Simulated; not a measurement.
# SiO2: response to strain

Aim: deform SiO2 (zz strain of -2 %) and compute stress, forces and field gradients with LAPW, PAW and all-electron datasets made for the crystal.

Program: an electronic-structure code. Level of theory: DFT PBEsol, scalar-relativistic. These are calculated values, not measurements.

### 1 The starting structure

Symmetry: P4_2/mnm, No. 136, tetragonal system. The conventional cell has a = 4.180 Å, b = 4.180 Å, c = 2.668 Å, α = 90.00°, β = 90.00°, γ = 90.00°. Si (site symmetry mmm) is surrounded by 6 O at 1.76 to 1.81 Å. O (site symmetry m2m) is surrounded by 3 Si at 1.76 to 1.81 Å.

Coordinates:

```cif
data_structure
_symmetry_space_group_name_H-M 'P 1'
_symmetry_Int_Tables_number 1
_cell_length_a 4.1801
_cell_length_b 4.1801
_cell_length_c 2.6678
_cell_angle_alpha 90.000
_cell_angle_beta 90.000
_cell_angle_gamma 90.000
_cell_volume 46.62
loop_
_atom_site_label
_atom_site_type_symbol
_atom_site_fract_x
_atom_site_fract_y
_atom_site_fract_z
_atom_site_occupancy
Si1 Si 0.00000 0.00000 0.00000 1
Si2 Si 0.50000 0.50000 0.50000 1
O1 O 0.30670 0.30670 0.00000 1
O2 O 0.19330 0.80670 0.50000 1
O3 O 0.69330 0.69330 0.00000 1
O4 O 0.80670 0.19330 0.50000 1
```

Atoms are numbered in the order of the input: Si1, Si2, O3, O4, O5, O6.

### 2 After the deformation

Space group P4_2/mnm before, P4_2/mnm after.

### 3 All-electron LAPW

input.yaml

```yaml
crystal:
  lattice:
    - [4.1801, 0.0, 0.0]
    - [0.0, 4.1801, 0.0]
    - [0.0, 0.0, 2.614444]
  atoms:
    - { symbol: Si, position: [0.0, 0.0, 0.0] }
    - { symbol: Si, position: [0.5, 0.5, 0.5] }
    - { symbol: O, position: [0.3067, 0.3067, 0.0] }
    - { symbol: O, position: [0.1933, 0.8067, 0.5] }
    - { symbol: O, position: [0.6933, 0.6933, 0.0] }
    - { symbol: O, position: [0.8067, 0.1933, 0.5] }
kpoints:
  mp_grid: { grid: [6, 6, 9] }
  band_path:
    path:
      - [0.0, 0.0, 0.0]
      - [0.0, 0.5, 0.0]
      - [0.5, 0.5, 0.0]
      - [0.0, 0.0, 0.0]
      - [0.0, 0.0, 0.5]
      - [0.0, 0.5, 0.5]
      - [0.5, 0.5, 0.5]
      - [0.0, 0.0, 0.5]
      - [0.0, 0.5, 0.0]
    npoints: 5
scf:
  occupations: { method: fermi_dirac, width: 0.03 }
hamiltonian:
  xc: pbesol
  pseudopotentials: { kind: all_electron, lapw: { basis_error: 0.001 } }
output:
  forces: true
  stress: true
  eigenvalues: true
```

Command:

```
dft run input.yaml --threads 2 --pin off --max-ram 8192MiB --backend cpu --events-out ev --progress --plain --runs-dir out
```

What it wrote, cut to the lines that bear on the results:

```text
LAPW: plane waves up to 11.125 Å⁻¹, error target 1.0e-3 eV per atom; small_component_spin mean_spin; O in spheres of 0.844 Å, 8 of its electrons in bands, Dirac shells []; Si in spheres of 0.892 Å, 12 of its electrons in bands, Dirac shells []
[...]
Pseudopotentials: kind: all_electron
Pseudopotential: Si, LAPW, valence charge 12, Koelling and Harmon's equation, gaussian nucleus
Pseudopotential: O, LAPW, valence charge 8, Koelling and Harmon's equation, gaussian nucleus
Functional definition: PBEsol
[...]
Crystal: 6 atoms, lattice volume = 45.683 Å³
Basis set: ecut = 471.54147220988705 eV, 1073 PW (Γ), exchange–correlation at level 2
Bands: 34, of which v1, the nominal top of the filled ones, is band 28 counted from 1 (27 counted from 0)
Symmetry: 16 space group operations
Space group: P42/mnm (ITA 136), of the structure as read, at distance tolerance 3.6e-5 Å
k-points: 50 of 324
[...]
SCF iter   1: F=—  HF=-23933.942694 eV  |F-HF|=—  |Δ(HF+E_count)|=         —  Δρ=1.49e-1  dr2=7.95e0  ethr=1.42e-2  ⟨swp⟩=2.0  Hψ=11758  notcnv=0
[...]
the basis was enlarged: its passes take 303.0 KiB over the memory plan, 2 of 2 planned eigensolver slots
[...]
SCF iter   7: F=-23929.490392 eV  HF=-23929.490392 eV  |F-HF|=5.72e-9  |Δ(HF+E_count)|=   3.28e-8  Δρ=6.17e-6  dr2=1.02e-8  ethr=5.83e-10  ⟨swp⟩=2.3  Hψ=4876  notcnv=0
[...]
NSCF: frozen V_eff on 41 k-points
SCF converged after 7 iterations
Free energy (F): -23929.490392 eV
[...]
E sigma→0 (E₀):  -23929.490392 eV
Fermi energy:    14.929157 eV
[...]
--- Forces (eV/Å), atoms counted from 1 ---
  atom   1  Si    -0.00000000    -0.00000000    -0.00000000
  atom   2  Si    -0.00000000    -0.00000000     0.00000000
  atom   3  O     -0.16839008    -0.16839008    -0.00000000
  atom   4  O      0.16839008    -0.16839008     0.00000000
  atom   5  O      0.16839008     0.16839008     0.00000000
  atom   6  O     -0.16839008     0.16839008    -0.00000000
[...]
--- Stress (GPa, compression-positive) ---
        7.934862       0.000000       0.000000
        0.000000       7.934862       0.000000
        0.000000       0.000000      20.246065
  P = ⅓ Tr σ = 12.0386 GPa (120.386 kbar)
--- Band table (eV; the first three rows and the last of 50) ---
[...]
```

Wall time 13 s (2 threads of Intel Xeon 6975P-C (Granite Rapids), shared host); peak memory 0.58 GiB.

Result: pressure 12.04 GPa; gap 6.03 eV, direct at Γ; largest force 0.238 eV/Å.

### 4 PAW on the default files

input.yaml

```yaml
crystal:
  lattice:
    - [4.1801, 0.0, 0.0]
    - [0.0, 4.1801, 0.0]
    - [0.0, 0.0, 2.614444]
  atoms:
    - { symbol: Si, position: [0.0, 0.0, 0.0] }
    - { symbol: Si, position: [0.5, 0.5, 0.5] }
    - { symbol: O, position: [0.3067, 0.3067, 0.0] }
    - { symbol: O, position: [0.1933, 0.8067, 0.5] }
    - { symbol: O, position: [0.6933, 0.6933, 0.0] }
    - { symbol: O, position: [0.8067, 0.1933, 0.5] }
kpoints:
  mp_grid: { grid: [6, 6, 9] }
scf:
  occupations: { method: fermi_dirac, width: 0.03 }
hamiltonian:
  xc: pbesol
  pseudopotentials: { kind: paw }
output:
  forces: true
  stress: true
  eigenvalues: true
  efg: { contact_densities: true }
```

Command:

```
dft run input.yaml --threads 2 --pin off --max-ram 8192MiB --backend cpu --events-out ev --progress --plain --runs-dir out
```

What it wrote:

```text
Engine: dft
Pseudopotentials: kind: paw
Pseudopotential: Si, paw, valence charge 4, recommended cutoff 420 eV (normal)
Pseudopotential: O, paw, valence charge 6, recommended cutoff 420 eV (normal)
Functional definition: PBEsol
  exchange = pbesol_x
  correlation = pbesol_c
Crystal: 6 atoms, lattice volume = 45.683 Å³
Basis set: ecut = 420 eV, 881 PW (Γ), exchange–correlation on 60×60×36 points (8 copies of the dense FFT grid, shifted against one another)
Bands: 22, of which v1, the nominal top of the filled ones, is band 16 counted from 1 (15 counted from 0)
Symmetry: 16 space group operations
Space group: P42/mnm (ITA 136), of the structure as read, at distance tolerance 3.6e-5 Å
k-points: 50 of 324
Non-local potential: Si, projectors of the file, l = 0: 2, l = 1: 2, l = 2: 2
Non-local potential: O, projectors of the file, l = 0: 2, l = 1: 2, l = 2: 1
PAW form: soft (Blöchl's): semilocal exchange-correlation on the pseudo side does not see the compensation charge
PAW frozen core: Si, regenerated for the run's functional, and the local potential with it (the file was generated under x = pbe(κ = 0.804, μ = 0.2195149727645171), c = pbe(β = 0.06672455060314922))
PAW frozen core: O, regenerated for the run's functional, and the local potential with it (the file was generated under x = pbe(κ = 0.804, μ = 0.2195149727645171), c = pbe(β = 0.06672455060314922))
PAW one-centre angular grid: Si, 110 points (default); XC on 64 Gauss nodes
PAW one-centre angular grid: O, 110 points (default); XC on 64 Gauss nodes
Initial density: superposition of atomic densities (neutral atoms: chi_scale 0, normalization atom), corrected by the library's trained network
Initial wavefunctions: pseudopotential atomic-orbital guess
Functional: x = pbesol(κ = 0.804, μ = 0.12345679012345678), c = pbesol(β = 0.046)
SCF iter   1: F=—  HF=-3492.761784 eV  |F-HF|=—  |Δ(HF+E_count)|=         —  Δρ=1.40e-2  dr2=6.07e-2  ethr=1.77e-3  ⟨swp⟩=6.2  Hψ=6079  notcnv=0
preconditioner: auto → none  [insulator: Δε(μ)=5.911 eV  Ē_g=18.950 eV  σ=0.030 eV  W_gap=1.00  n_scr=10 (ndim 8)  ℏωp=31.1 eV  f_vac=0.000  D(μ)=0.00/eV (n_scr^D=0)  ε∞_Penn≈3.7]
SCF iter   2: F=—  HF=-3492.743042 eV  |F-HF|=—  |Δ(HF+E_count)|=   1.87e-2  Δρ=3.91e-3  dr2=3.38e-3  ethr=1.90e-4  ⟨swp⟩=2.3  Hψ=2348  notcnv=0  defer=86
SCF iter   3: F=—  HF=-3492.741942 eV  |F-HF|=—  |Δ(HF+E_count)|=   1.10e-3  Δρ=1.17e-3  dr2=1.83e-4  ethr=1.06e-5  ⟨swp⟩=2.0  Hψ=1798  notcnv=0  defer=36
automatic band count: iteration 3 solves 21 bands in place of 22: the levels show a gap, and the empty bands left out lie too high to hold charge; the band table lists the bands solved (type scf.n_extra_bands for more)
SCF iter   4: F=—  HF=-3492.741944 eV  |F-HF|=—  |Δ(HF+E_count)|=   2.24e-6  Δρ=9.75e-5  dr2=1.58e-6  ethr=5.71e-7  ⟨swp⟩=2.0  Hψ=1816  notcnv=0  defer=36
SCF iter   5: F=—  HF=-3492.741842 eV  |F-HF|=—  |Δ(HF+E_count)|=   1.02e-4  Δρ=2.02e-5  dr2=6.43e-8  ethr=3.13e-10  ⟨swp⟩=6.6  Hψ=5194  notcnv=0
SCF iter   6: F=-3492.741842 eV  HF=-3492.741842 eV  |F-HF|=4.48e-10  |Δ(HF+E_count)|=   2.42e-8  Δρ=2.19e-6  dr2=1.08e-9  ethr=2.01e-10  ⟨swp⟩=2.0  Hψ=3678  notcnv=0
SCF 1 converged in 6 iterations: F = -3492.741842 eV  dr2 = 1.08e-9
SCF converged after 6 iterations
Free energy (F): -3492.741842 eV
Harris-Foulkes:  -3492.741842 eV  (|F-HF|=4.48e-10)
Internal energy: -3492.741842 eV  (E = F + TS)
E sigma→0 (E₀):  -3492.741842 eV
Fermi energy:    13.782236 eV
--- Per-component energies (eV) ---
  E_band       = 69.334610
  E_kinetic    = 816.715075
  E_local      = -1205.990499  (includes V_loc(G=0)·N_el)
  E_nonlocal   = 239.100065
  E_hartree    = 425.823405
  E_xc         = -408.819575
  E_vxc        = -478.873409  (∫ρ·V_xc dr)
  E_paw        = -1611.846004  (= ΣΔE_a)
  E_vpaw       = -153.274685  (= ΣTr[D̂ρ^β])
  E_aug_tail   = 0.010112  (compensation charges beyond the density's cutoff)
  E_ewald      = -1747.938694
  E_core_change = 0.204273  (= ΣΔE_core)
  E_smearing   = -0.000000  (= −TS)
  E_closure    = 0.000000  (closes the sum)
  Σ components = -3492.741842   (vs F -3492.741842, Δ=0.00e0)
--- Forces (eV/Å), atoms counted from 1 ---
  atom   1  Si     0.00000000    -0.00000000     0.00000000
  atom   2  Si     0.00000000    -0.00000000     0.00000000
  atom   3  O     -0.17403507    -0.17403507     0.00000000
  atom   4  O      0.17403507    -0.17403507     0.00000000
  atom   5  O      0.17403507     0.17403507    -0.00000000
  atom   6  O     -0.17403507     0.17403507    -0.00000000
  max |Σ_I F_I| component: 2.78e-17 eV/Å
--- Stress (GPa, compression-positive) ---
        7.972351       0.000000       0.000000
        0.000000       7.972351       0.000000
        0.000000       0.000000      20.306676
  P = ⅓ Tr σ = 12.0838 GPa (120.838 kbar)
--- PAW observables at the nuclei: V_zz in 10²¹ V/m², potentials from the cell's mean, atoms counted from 1 ---
  atom   1  Si V_zz =    +2.721810   η = 0.3094   by run symmetry: allowed
            electrostatic potential = -1361.514540 V   contact ρ = 12750.321947 e/Å³
  atom   2  Si V_zz =    +2.721810   η = 0.3094   by run symmetry: allowed
            electrostatic potential = -1361.514540 V   contact ρ = 12750.321947 e/Å³
  atom   3  O  V_zz =   -10.479009   η = 0.2029   by run symmetry: allowed
            electrostatic potential = -626.180060 V   contact ρ = 2140.239668 e/Å³
  atom   4  O  V_zz =   -10.479009   η = 0.2029   by run symmetry: allowed
            electrostatic potential = -626.180060 V   contact ρ = 2140.239668 e/Å³
  atom   5  O  V_zz =   -10.479009   η = 0.2029   by run symmetry: allowed
            electrostatic potential = -626.180060 V   contact ρ = 2140.239668 e/Å³
  atom   6  O  V_zz =   -10.479009   η = 0.2029   by run symmetry: allowed
            electrostatic potential = -626.180060 V   contact ρ = 2140.239668 e/Å³
--- Band table (eV; the first three rows and the last of 50) ---
  k-point 0: bands = ["-11.9955", "-8.2420", "-8.2420", "-8.0816", "-0.2154", "4.1067", "4.1067", "4.2750", "5.4986", "5.5027", "7.6817", "7.6817", "8.3044", "9.8666", "9.8666", "10.7747", "16.7892", "17.7034", "19.6183", "19.6183", "21.7499"]
  k-point 1: bands = ["-11.8207", "-8.1478", "-8.1478", "-8.0456", "-0.1428", "4.2532", "4.2532", "4.4658", "4.9684", "5.2806", "7.0855", "7.0855", "7.6945", "9.7459", "9.7459", "10.6320", "17.3665", "18.6500", "20.3472", "20.3472", "21.2939"]
  k-point 2: bands = ["-11.3139", "-8.0117", "-7.8951", "-7.8951", "0.0167", "4.0254", "4.4612", "4.6688", "4.6688", "5.0246", "5.7889", "5.7889", "6.5720", "9.3593", "9.3593", "10.1705", "18.3781", "20.6177", "20.9632", "21.9388", "21.9388"]
  k-point 49: bands = ["-8.8570", "-8.8570", "-7.5889", "-7.5889", "-0.0402", "-0.0402", "2.4755", "2.4755", "6.0577", "6.0577", "6.1497", "6.1497", "8.9155", "8.9155", "9.1418", "9.1418", "18.1976", "18.1976", "21.7063", "21.7063", "22.4404"]
```

Run time: 1.2 s. Hardware: 2 threads of Intel Xeon 6975P-C (Granite Rapids), shared host; peak memory 0.39 GiB.

This run gives: pressure 12.08 GPa; gap on the k mesh 6.01 eV; largest force 0.246 eV/Å; Vzz Si1 2.72 (η = 0.31), O3 -10.48 (η = 0.20) (10²¹ V/m²).

### 5 Datasets made for this crystal

input.yaml: that of step 4 with these lines changed.

```diff
@@ -18,3 +18,3 @@
   xc: pbesol
-  pseudopotentials: { kind: paw }
+  pseudopotentials: { kind: all_electron, datasets: crystal }
 output:
```

Command:

```
dft run input.yaml --threads 2 --pin off --max-ram 8192MiB --backend cpu --events-out ev --progress --plain --runs-dir out
```

What it wrote:

```text
hamiltonian.pseudopotentials.datasets: crystal makes datasets for this crystal and solves the spheres of its atoms anew in each pass: cutoff 560.0 eV, the density's 2800.0 eV; for an error of 0.50 meV an atom under PBE, 3.0 meV for the cell; an energy difference from a run of another recipe may be off by several times the error for the cell, under r2SCAN by more, where some 0.1 meV an atom stays at smaller errors; O in spheres of 0.915 Å, 6 of its electrons in bands; Si in spheres of 0.815 Å, 4 of its electrons in bands, 8 on its site; only band paths and densities of states list, in semicore columns, the levels of the semicore shells that are solved separately: 2s of Si, 2p of Si
Engine: dft
Pseudopotentials: kind: all_electron
Pseudopotential: Si, paw, valence charge 12, recommended cutoff 560 eV (normal), Koelling and Harmon's equation, gaussian nucleus
Pseudopotential: O, paw, valence charge 6, recommended cutoff 560 eV (normal), Koelling and Harmon's equation, gaussian nucleus
Functional definition: PBEsol
  exchange = pbesol_x
  correlation = pbesol_c
Crystal: 6 atoms, lattice volume = 45.683 Å³
Basis set: ecut = 560 eV, 1375 PW (Γ), exchange–correlation on 80×80×48 points (8 copies of the dense FFT grid, shifted against one another)
Bands: 22, of which v1, the nominal top of the filled ones, is band 16 counted from 1 (15 counted from 0)
Symmetry: 16 space group operations
Space group: P42/mnm (ITA 136), of the structure as read, at distance tolerance 3.6e-5 Å
k-points: 50 of 324
Non-local potential: Si, projectors of the file, l = 0: 1, l = 1: 1
Non-local potential: O, projectors of the file, l = 0: 1, l = 1: 2
PAW form: soft (Blöchl's): semilocal exchange-correlation on the pseudo side does not see the compensation charge
PAW one-centre angular grid: Si, 110 points (default); XC on its mesh's 1827 points in the sphere
PAW one-centre angular grid: O, 110 points (default); XC on its mesh's 1915 points in the sphere
Initial density: superposition of atomic densities (neutral atoms: chi_scale 0, normalization atom)
Initial wavefunctions: pseudopotential atomic-orbital guess
Functional: x = pbesol(κ = 0.804, μ = 0.12345679012345678), c = pbesol(β = 0.046)
iter 1 solved again at ethr=4.35e-2 eV; its pass at ethr=1.00e-1 eV (dr2=1.39e1 eV) is discarded
SCF iter   1: F=—  HF=-23933.375226 eV  |F-HF|=—  |Δ(HF+E_count)|=         —  Δρ=1.91e-1  dr2=1.31e1  ethr=4.35e-2  ⟨swp⟩=2.6  Hψ=6351  notcnv=0
preconditioner: auto → none  [insulator: Δε(μ)=7.473 eV  Ē_g=20.201 eV  σ=0.030 eV  W_gap=1.00  n_scr=10 (ndim 8)  ℏωp=31.1 eV  f_vac=0.000  D(μ)=0.00/eV (n_scr^D=0)  ε∞_Penn≈3.4]
iter 2 solved again at ethr=2.75e-3 eV; its pass at ethr=4.10e-2 eV (dr2=8.82e-1 eV) is discarded
SCF iter   2: F=—  HF=-23929.703790 eV  |F-HF|=—  |Δ(HF+E_count)|=    3.67e0  Δρ=7.30e-2  dr2=9.28e-1  ethr=2.75e-3  ⟨swp⟩=3.4  Hψ=5537  notcnv=0  defer=24
SCF iter   3: F=—  HF=-23929.468532 eV  |F-HF|=—  |Δ(HF+E_count)|=   2.35e-1  Δρ=2.19e-2  dr2=9.06e-2  ethr=2.75e-3  ⟨swp⟩=3.2  Hψ=2963  notcnv=0  defer=4
SCF iter   4: F=—  HF=-23929.490276 eV  |F-HF|=—  |Δ(HF+E_count)|=   2.17e-2  Δρ=4.71e-3  dr2=5.92e-3  ethr=2.83e-4  ⟨swp⟩=2.5  Hψ=2234  notcnv=0  defer=12
SCF iter   5: F=—  HF=-23929.491112 eV  |F-HF|=—  |Δ(HF+E_count)|=   8.36e-4  Δρ=6.08e-4  dr2=1.26e-4  ethr=1.85e-5  ⟨swp⟩=2.9  Hψ=2572  notcnv=0  defer=24
SCF iter   6: F=—  HF=-23929.492190 eV  |F-HF|=—  |Δ(HF+E_count)|=   1.08e-3  Δρ=2.00e-4  dr2=2.95e-6  ethr=3.94e-7  ⟨swp⟩=3.2  Hψ=3142  notcnv=0  defer=7
SCF iter   7: F=-23929.492192 eV  HF=-23929.492192 eV  |F-HF|=2.38e-7  |Δ(HF+E_count)|=   1.97e-6  Δρ=4.05e-5  dr2=5.27e-8  ethr=9.22e-9  ⟨swp⟩=3.1  Hψ=2297  notcnv=0  defer=3
SCF 1 converged in 7 iterations: F = -23929.492192 eV  dr2 = 5.27e-8
  Residual-converged pass: ⟨swp⟩=4.0  Hψ=2958  notcnv=0  max |occ|·‖R‖ = 6.6e-6 eV (tolerance 6.7e-6 eV)  dr2=4.83e-8  dr2_onsite=4.70e-8  max |Δocc| = 0.0e0
SCF converged after 7 iterations
Free energy (F): -23929.492192 eV
Harris-Foulkes:  -23929.492192 eV  (|F-HF|=2.38e-7)
Internal energy: -23929.492192 eV  (E = F + TS)
E sigma→0 (E₀):  -23929.492192 eV
Past the cutoff: the bands carry plane waves up to 1.75 times it, of which those up to 1.5 times it add -0.000096 eV an atom, each by itself; the spheres take 0.000066 eV an atom off the energy for waves past 1.75 times it
By the cutoff:   a pressure is off by up to 0.006 GPa (1.2 times the spheres' own share and the shells' term, over an atom's volume, and 0.004 GPa: a bound that held against runs at twice the plane waves)
Past the cutoffs: a stress includes 0.0024 GPa for waves and charges beyond them, in addition to the slope of what the spheres take
In the spheres:  the bands' charges fall short by 1.1e-7 e at most (sound up to 1e-3), those of shells solved beside the bands by 1.6e-7 e (sound up to 5e-4)
Fermi energy:    14.929168 eV
--- Per-component energies (eV) ---
  The terms above E_closure are by the made datasets' own strengths, without shells solved beside the bands.
--- Forces (eV/Å), atoms counted from 1 ---
  atom   1  Si    -0.00000000    -0.00000000     0.00000000
  atom   2  Si    -0.00000000    -0.00000000     0.00000000
  atom   3  O     -0.16859296    -0.16859296     0.00000000
  atom   4  O      0.16859296    -0.16859296     0.00000000
  atom   5  O      0.16859296     0.16859296    -0.00000000
  atom   6  O     -0.16859296     0.16859296    -0.00000000
  max |Σ_I F_I| component: 5.55e-17 eV/Å
--- Stress (GPa, compression-positive) ---
        7.937702       0.000000       0.000000
        0.000000       7.937702       0.000000
        0.000000       0.000000      20.249744
  P = ⅓ Tr σ = 12.0417 GPa (120.417 kbar)
  It holds what live shells' own plane waves past their cutoff add
--- PAW observables at the nuclei: V_zz in 10²¹ V/m², potentials from the cell's mean, atoms counted from 1 ---
  atom   1  Si V_zz =    +2.672942   η = 0.2479   by run symmetry: allowed
            electrostatic potential = -1360.423926 V   contact ρ = 12759.146762 e/Å³
  atom   2  Si V_zz =    +2.672942   η = 0.2479   by run symmetry: allowed
            electrostatic potential = -1360.423926 V   contact ρ = 12759.146762 e/Å³
  atom   3  O  V_zz =   -10.225097   η = 0.1985   by run symmetry: allowed
            electrostatic potential = -625.370892 V   contact ρ = 2140.742078 e/Å³
  atom   4  O  V_zz =   -10.225097   η = 0.1985   by run symmetry: allowed
            electrostatic potential = -625.370892 V   contact ρ = 2140.742078 e/Å³
  atom   5  O  V_zz =   -10.225097   η = 0.1985   by run symmetry: allowed
            electrostatic potential = -625.370892 V   contact ρ = 2140.742078 e/Å³
  atom   6  O  V_zz =   -10.225097   η = 0.1985   by run symmetry: allowed
            electrostatic potential = -625.370892 V   contact ρ = 2140.742078 e/Å³
--- Band table (eV; the first three rows and the last of 50) ---
  k-point 0: bands = ["-10.8521", "-7.0983", "-7.0983", "-6.9373", "0.9286", "5.2494", "5.2494", "5.4158", "6.6390", "6.6472", "8.8204", "8.8204", "9.4484", "11.0108", "11.0108", "11.9150", "17.9428", "18.8412", "20.7598", "20.7598"]
  k-point 1: bands = ["-10.6774", "-7.0040", "-7.0040", "-6.9014", "1.0011", "5.3956", "5.3956", "5.6065", "6.1121", "6.4221", "8.2254", "8.2254", "8.8379", "10.8895", "10.8895", "11.7726", "18.5195", "19.7908", "21.4888", "21.4888"]
  k-point 2: bands = ["-10.1706", "-6.8677", "-6.7511", "-6.7511", "1.1603", "5.1674", "5.6037", "5.8107", "5.8107", "6.1653", "6.9296", "6.9296", "7.7136", "10.5014", "10.5014", "11.3114", "19.5277", "21.7641", "22.0983", "23.0807"]
  k-point 49: bands = ["-7.7139", "-7.7139", "-6.4450", "-6.4450", "1.1029", "1.1029", "3.6173", "3.6173", "7.1998", "7.1998", "7.2909", "7.2909", "10.0578", "10.0578", "10.2836", "10.2836", "19.3404", "19.3404", "22.8458", "22.8458"]
```

Wall time 6 s (2 threads of Intel Xeon 6975P-C (Granite Rapids), shared host); peak memory 0.8 GiB.

This run gives: pressure 12.04 GPa; gap on the k mesh 6.03 eV; largest force 0.238 eV/Å; Vzz Si1 2.67 (η = 0.25), O3 -10.23 (η = 0.20) (10²¹ V/m²).

### 6 Stress and forces compared

Stress (GPa, compression positive):

```csv
method,xx,yy,zz,yz,xz,xy
LAPW,7.93,7.93,20.25,0.00,0.00,0.00
PAW,7.97,7.97,20.31,0.00,0.00,0.00
crystal datasets,7.94,7.94,20.25,0.00,0.00,0.00
```

Forces (eV/Å):

```csv
atom,LAPW x,LAPW y,LAPW z,PAW x,PAW y,PAW z,crystal datasets x,crystal datasets y,crystal datasets z
Si1,0.000,0.000,0.000,0.000,0.000,0.000,0.000,0.000,0.000
Si2,0.000,0.000,0.000,0.000,0.000,0.000,0.000,0.000,0.000
O3,-0.168,-0.168,0.000,-0.174,-0.174,0.000,-0.169,-0.169,0.000
O4,0.168,-0.168,0.000,0.174,-0.174,0.000,0.169,-0.169,0.000
O5,0.168,0.168,0.000,0.174,0.174,0.000,0.169,0.169,0.000
O6,-0.168,0.168,0.000,-0.174,0.174,0.000,-0.169,0.169,0.000
```

| method | pressure (GPa) | gap on the k mesh (eV) | largest force (eV/Å) | Vzz Si1 (10²¹ V/m²) | Vzz O3 (10²¹ V/m²) | SCF cycles, all passes |
| --- | --- | --- | --- | --- | --- | --- |
| LAPW | 12.04 | 6.03 | 0.238 | – | – | 7 |
| PAW | 12.08 | 6.01 | 0.246 | 2.72 | -10.48 | 6 |
| crystal datasets | 12.04 | 6.03 | 0.238 | 2.67 | -10.23 | 7 |

### 7 Results

| quantity | value |
| --- | --- |
| pressure | LAPW 12.04, PAW 12.08, crystal datasets 12.04 GPa |
| largest shear or deviatoric stress (LAPW) | 8.21 GPa |

In words: The largest part of the stress beyond the pressure is 8.21 GPa in size, in the zz component; the atoms are carried along and not relaxed. No run of the undeformed cell stands beside it, so the pressure holds what the given cell had before the change. Crystal datasets: stress within 0.01 GPa of LAPW, forces within 1 meV/Å.
